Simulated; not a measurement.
# GaH₆NSSi: single points with varied inputs, part 2 of 2

Gaussian basis; the settings change from run to run. The steps go on from the part before.

## (7) wB97/def2-TZVPP

Input file in.yaml:

```yaml
crystal:
  periodic: [false, false, false]
  atoms:
    - {symbol: N, position_ang: [-1.490194, 0.502379, -1.136182]}
    - {symbol: Si, position_ang: [0.003178, -0.232850, -0.779179]}
    - {symbol: S, position_ang: [0.028022, -1.600841, 1.040404]}
    - {symbol: Ga, position_ang: [1.645924, 0.529916, 0.714153]}
    - {symbol: H, position_ang: [-1.792339, 1.334357, -0.658559]}
    - {symbol: H, position_ang: [-2.254100, 0.003737, -1.562519]}
    - {symbol: H, position_ang: [0.296812, -1.227312, -1.841465]}
    - {symbol: H, position_ang: [-0.722472, -0.774053, 1.787603]}
    - {symbol: H, position_ang: [3.101842, -0.016423, 0.564603]}
    - {symbol: H, position_ang: [1.183326, 1.481090, 1.871153]}
basis:
  gaussian: {orbitals: def2-TZVPP}
hamiltonian: {xc: {name: wB97}}
output: {forces: true}
```

Started as:

```sh
dft run in.yaml --threads 2 --pin off --events-out ev --progress --plain --max-ram 32768MiB --backend cpu
```

Log, shortened:

```text
Functional definition: wB97
  name "wB97"
  cite "Chai & Head-Gordon, J. Chem. Phys. 128, 084106 (2008) doi:10.1063/1.2834918"
  cite "Becke, J. Chem. Phys. 107, 8554 (1997) doi:10.1063/1.475007"
[...]
  # The coefficients of nought are those of the uniform gas.
[...]
      + integral(e_c_pw_opposite_spin*poly(b97_u_opposite, 1, cos1, cos2, cos3, cos4))
1449 factors; their error is unknown
456 factors; integrals over basis functions are off by at most 2.0e-5 eV
[...]
mean field -72684.86387525 eV, -2671.1194798450 hartree, gradient 6.3e-5 eV, S^2 0.000000; 0 other end points of the search recorded, 0 dependent functions left out
[...]
reference -72684.86386296 eV, -2671.1194793937 hartree; 37, 37 occupied and 210, 210 virtual orbitals, 1449 factors
Total energy: -72684.86386296 eV, -2671.1194793937 hartree
Atom 0 at    -1.490194     0.502379    -1.136182 Å, force    -0.069024     0.018209     0.041668 eV/Å
Atom 1 at     0.003178    -0.232850    -0.779179 Å, force     0.168957    -0.217375     0.150229 eV/Å
Atom 2 at     0.028022    -1.600841     1.040404 Å, force    -0.149403     0.272419    -0.029201 eV/Å
Atom 3 at     1.645924     0.529916     0.714153 Å, force     0.016828     0.004912    -0.024845 eV/Å
Atom 4 at    -1.792339     1.334357    -0.658559 Å, force    -0.013336    -0.015947    -0.031145 eV/Å
Atom 5 at    -2.254100     0.003737    -1.562519 Å, force     0.031734     0.035580     0.014737 eV/Å
Atom 6 at     0.296812    -1.227312    -1.841465 Å, force     0.008395     0.088992     0.060172 eV/Å
Atom 7 at    -0.722472    -0.774053     1.787603 Å, force     0.099609    -0.153265    -0.092651 eV/Å
Atom 8 at     3.101842    -0.016423     0.564603 Å, force    -0.167346     0.076613     0.036255 eV/Å
Atom 9 at     1.183326     1.481090     1.871153 Å, force     0.073587    -0.110139    -0.125218 eV/Å
Dipole moment:    -0.527243     0.225492    -0.203351 e Å
```

It took 13 s on 2 threads of AMD EPYC 7R13, shared host.

Largest force 0.314 eV/Å, dipole 2.92 D.

## (8) r2SCAN0/def2-TZVP

Set apart from the defaults: atoms shaken by 0.08 Å, density fitting with def2-universal-jkfit.

Input file in.yaml:

```yaml
crystal:
  periodic: [false, false, false]
  atoms:
    - {symbol: N, position_ang: [-1.461540, 0.578634, -1.102968]}
    - {symbol: Si, position_ang: [-0.125075, -0.091640, -0.635799]}
    - {symbol: S, position_ang: [0.000972, -1.514899, 1.107226]}
    - {symbol: Ga, position_ang: [1.688774, 0.583414, 0.767729]}
    - {symbol: H, position_ang: [-1.889302, 1.296952, -0.657560]}
    - {symbol: H, position_ang: [-2.279665, 0.023670, -1.621309]}
    - {symbol: H, position_ang: [0.170645, -1.328726, -1.822290]}
    - {symbol: H, position_ang: [-0.758685, -0.748049, 1.924746]}
    - {symbol: H, position_ang: [3.275751, -0.151637, 0.602841]}
    - {symbol: H, position_ang: [1.225608, 1.566669, 1.766223]}
basis:
  gaussian: {orbitals: def2-TZVP, fitting: {mean_field: def2-universal-jkfit}}
hamiltonian: {xc: {name: r2SCAN0}}
```

Launched as before.

Log, shortened:

```text
Functional definition: r2SCAN0
  name "r2SCAN0"
  cite "Bursch, Neugebauer, Ehlert & Grimme, J. Chem. Phys. 156, 134105 (2022) doi:10.1063/5.0086040"
  cite "Furness, Kaplan, Ning, Perdew & Sun, J. Phys. Chem. Lett. 11, 8208 (2020) doi:10.1021/acs.jpclett.0c02405"
  cite "Furness, Kaplan, Ning, Perdew & Sun, J. Phys. Chem. Lett. 11, 9248 (2020) doi:10.1021/acs.jpclett.0c03077"
  parent r2scan
[...]
707 factors; integrals over basis functions are off by at most 8.4e-1 eV
[...]
mean field -72676.15684315 eV, -2670.7995023172 hartree, gradient 2.1e-5 eV, S^2 0.000000; 0 other end points of the search recorded, 0 dependent functions left out
reference -72676.15685409 eV, -2670.7995027195 hartree; 37, 37 occupied and 152, 152 virtual orbitals, 707 factors
Total energy: -72676.15685409 eV, -2670.7995027195 hartree
```

It took 6.5 s on 2 threads of AMD EPYC 7R13, shared host.

## (9) B97M-V/def2-SVP

Options: a grid of angular degree 11, high accuracy.

Input file in.yaml:

```yaml
crystal:
  periodic: [false, false, false]
  atoms:
    - {symbol: N, position_ang: [-1.490194, 0.502379, -1.136182]}
    - {symbol: Si, position_ang: [0.003178, -0.232850, -0.779179]}
    - {symbol: S, position_ang: [0.028022, -1.600841, 1.040404]}
    - {symbol: Ga, position_ang: [1.645924, 0.529916, 0.714153]}
    - {symbol: H, position_ang: [-1.792339, 1.334357, -0.658559]}
    - {symbol: H, position_ang: [-2.254100, 0.003737, -1.562519]}
    - {symbol: H, position_ang: [0.296812, -1.227312, -1.841465]}
    - {symbol: H, position_ang: [-0.722472, -0.774053, 1.787603]}
    - {symbol: H, position_ang: [3.101842, -0.016423, 0.564603]}
    - {symbol: H, position_ang: [1.183326, 1.481090, 1.871153]}
basis:
  gaussian: {orbitals: def2-SVP, final_grid: {core_spheres: 5, valence_spheres: 4, degree: 11}}
hamiltonian: {xc: {name: B97M-V}}
accuracy: high
output: {forces: true}
```

Launched as before.

Log, shortened:

```text
Functional definition: B97M-V
  name "B97M-V"
  cite "Mardirossian & Head-Gordon, J. Chem. Phys. 142, 074111 (2015) doi:10.1063/1.4907719"
  cite "Becke, J. Chem. Phys. 107, 8554 (1997) doi:10.1063/1.475007"
  cite "Vydrov & Van Voorhis, J. Chem. Phys. 133, 244103 (2010) doi:10.1063/1.3521275"
  # Of w^i u^j: cxij and so on, Table III.
[...]
  gx(w, u) = cx00 + cx01*u + cx02*u^2 + (cx10 + cx11*u)*w
  gss(w, u) = css00 + css02*u^2 + css10*w + (css32*w^3 + css42*w^4)*u^2
  gos(w, u) = cos00 + cos01*u + cos03*u^3 + cos10*w + cos32*w^3*u^2
[...]
      + integral(e_c_pw_mod_opposite_spin*gos(b97_w_opposite, b97_u_opposite)) + vv10(b, c)
2423 factors; integrals over basis functions are off by at most 1.1e-8 eV
[...]
mean field -72651.27320076 eV, -2669.8850453263 hartree, gradient 2.7e-8 eV, S^2 0.000000; 0 other end points of the search recorded, 0 dependent functions left out
[...]
Atom 0 at    -1.490194     0.502379    -1.136182 Å, force    -0.207486     0.178234    -0.101423 eV/Å
Atom 1 at     0.003178    -0.232850    -0.779179 Å, force     0.352336     0.001562    -0.085628 eV/Å
Atom 2 at     0.028022    -1.600841     1.040404 Å, force    -0.021470    -0.118692     0.188804 eV/Å
Atom 3 at     1.645924     0.529916     0.714153 Å, force    -0.089271     0.028981    -0.197100 eV/Å
Atom 4 at    -1.792339     1.334357    -0.658559 Å, force     0.030801     0.055462     0.155683 eV/Å
Atom 5 at    -2.254100     0.003737    -1.562519 Å, force    -0.038489    -0.080367    -0.101941 eV/Å
Atom 6 at     0.296812    -1.227312    -1.841465 Å, force    -0.020797    -0.068531    -0.097206 eV/Å
Atom 7 at    -0.722472    -0.774053     1.787603 Å, force    -0.073690    -0.037497     0.124845 eV/Å
Atom 8 at     3.101842    -0.016423     0.564603 Å, force     0.053666     0.015191     0.041951 eV/Å
Atom 9 at     1.183326     1.481090     1.871153 Å, force     0.014400     0.025656     0.072014 eV/Å
Dipole moment:    -0.609886     0.231930    -0.189888 e Å
```

Run time: 27 s. Hardware: 2 threads of AMD EPYC 7R13, shared host.

Largest force 0.363 eV/Å, dipole 3.26 D.

## (10) BHLYP/cc-pVDZ

This run has atoms shaken by 0.03 Å.

Input file in.yaml:

```yaml
crystal:
  periodic: [false, false, false]
  atoms:
    - {symbol: N, position_ang: [-1.458943, 0.518585, -1.124440]}
    - {symbol: Si, position_ang: [-0.001194, -0.167276, -0.745310]}
    - {symbol: S, position_ang: [0.024108, -1.633985, 1.069139]}
    - {symbol: Ga, position_ang: [1.644118, 0.551333, 0.690178]}
    - {symbol: H, position_ang: [-1.815810, 1.361443, -0.639769]}
    - {symbol: H, position_ang: [-2.222749, 0.048639, -1.615246]}
    - {symbol: H, position_ang: [0.285787, -1.188431, -1.805876]}
    - {symbol: H, position_ang: [-0.728613, -0.766636, 1.741527]}
    - {symbol: H, position_ang: [3.125293, 0.040655, 0.566222]}
    - {symbol: H, position_ang: [1.173533, 1.490290, 1.942488]}
basis:
  gaussian: {orbitals: cc-pVDZ}
hamiltonian: {xc: {name: BHLYP}}
output: {forces: true}
```

Same command.

Log, shortened:

```text
Functional definition: BHLYP
  name "BHLYP"
  cite "Becke, J. Chem. Phys. 98, 1372 (1993) doi:10.1063/1.464304"
  cite "Becke, Phys. Rev. A 38, 3098 (1988) doi:10.1103/PhysRevA.38.3098"
  cite "Lee, Yang & Parr, Phys. Rev. B 37, 785 (1988) doi:10.1103/PhysRevB.37.785"
[...]
1094 factors; integrals over basis functions are off by at most 1.1e-3 eV
[...]
mean field -72677.00556716 eV, -2670.8306923493 hartree, gradient 2.1e-5 eV, S^2 0.000000; 0 other end points of the search recorded, 0 dependent functions left out
[...]
reference -72677.00576025 eV, -2670.8306994452 hartree; 37, 37 occupied and 70, 70 virtual orbitals, 1094 factors
Total energy: -72677.00576025 eV, -2670.8306994452 hartree
Atom 0 at    -1.458943     0.518585    -1.124440 Å, force    -2.753146     1.802222    -0.031707 eV/Å
Atom 1 at    -0.001194    -0.167276    -0.745310 Å, force     1.298543    -1.780425    -0.407743 eV/Å
Atom 2 at     0.024108    -1.633985     1.069139 Å, force     0.129490     0.101567    -0.392192 eV/Å
Atom 3 at     1.644118     0.551333     0.690178 Å, force     0.393741     0.640663     1.206936 eV/Å
Atom 4 at    -1.815810     1.361443    -0.639769 Å, force     0.478337    -1.015809    -0.559650 eV/Å
Atom 5 at    -2.222749     0.048639    -1.615246 Å, force     0.614922     0.182648     0.322250 eV/Å
Atom 6 at     0.285787    -1.188431    -1.805876 Å, force     0.046701     0.292572     0.119790 eV/Å
Atom 7 at    -0.728613    -0.766636     1.741527 Å, force    -0.275411     0.136034     0.464012 eV/Å
Atom 8 at     3.125293     0.040655     0.566222 Å, force    -0.192111     0.074625    -0.052114 eV/Å
Atom 9 at     1.173533     1.490290     1.942488 Å, force     0.258933    -0.434096    -0.669582 eV/Å
Dipole moment:    -0.588246     0.335874    -0.332523 e Å
```

It took 3.7 s on 2 threads of AMD EPYC 7R13, shared host.

Largest force 3.291 eV/Å, dipole 3.62 D.

## (11) All runs side by side

```csv
level,charge,multiplicity,geometry,functions,energy (eV),time
wPBEh/def2-SVP,0,1,"relaxed, point charge",112,-72651.557,4.6 s
B3LYP5/cc-pVTZ,0,1,"relaxed, point charge",225,-72677.822,8 s
r2SCAN0/ANO-RCC-VTZP,0,1,relaxed,225,-73242.262,24 s
wB97/6-31G,0,3,relaxed,76,-72665.183,40 s
revPBE/cc-pVTZ,0,1,"relaxed, point charge",225,-72674.380,4 s
wB97/def2-TZVPP,0,1,relaxed,247,-72684.864,13 s
r2SCAN0/def2-TZVP,0,1,shaken,189,-72676.157,6.5 s
B97M-V/def2-SVP,0,1,relaxed,112,-72651.273,27 s
BHLYP/cc-pVDZ,0,1,shaken,107,-72677.006,3.7 s
```

## (12) Summary of results

What follows sums up all 2 parts.

| quantity | value |
| --- | --- |
| runs | 9 |
| quickest | BHLYP/cc-pVDZ, 3.7 s |
| slowest | wB97/6-31G, 40 s |
| spread of total energies, same state and geometry | 591.0 eV |
| dipole, same state and geometry | 2.81 to 3.26 D |

**Reading.** wB97/6-31G took 11 times as long as BHLYP/cc-pVDZ. The jobs differ in tasks and options as well as level. The totals spread over 591 eV; they can't be compared across methods or bases. Some of these runs are scalar-relativistic and others not, which shifts the totals of all-electron atoms past neon by eV; core potentials, where a basis has them, take the core out of the total altogether. At that geometry and state the dipole changes by 16 % between the lowest and highest value.
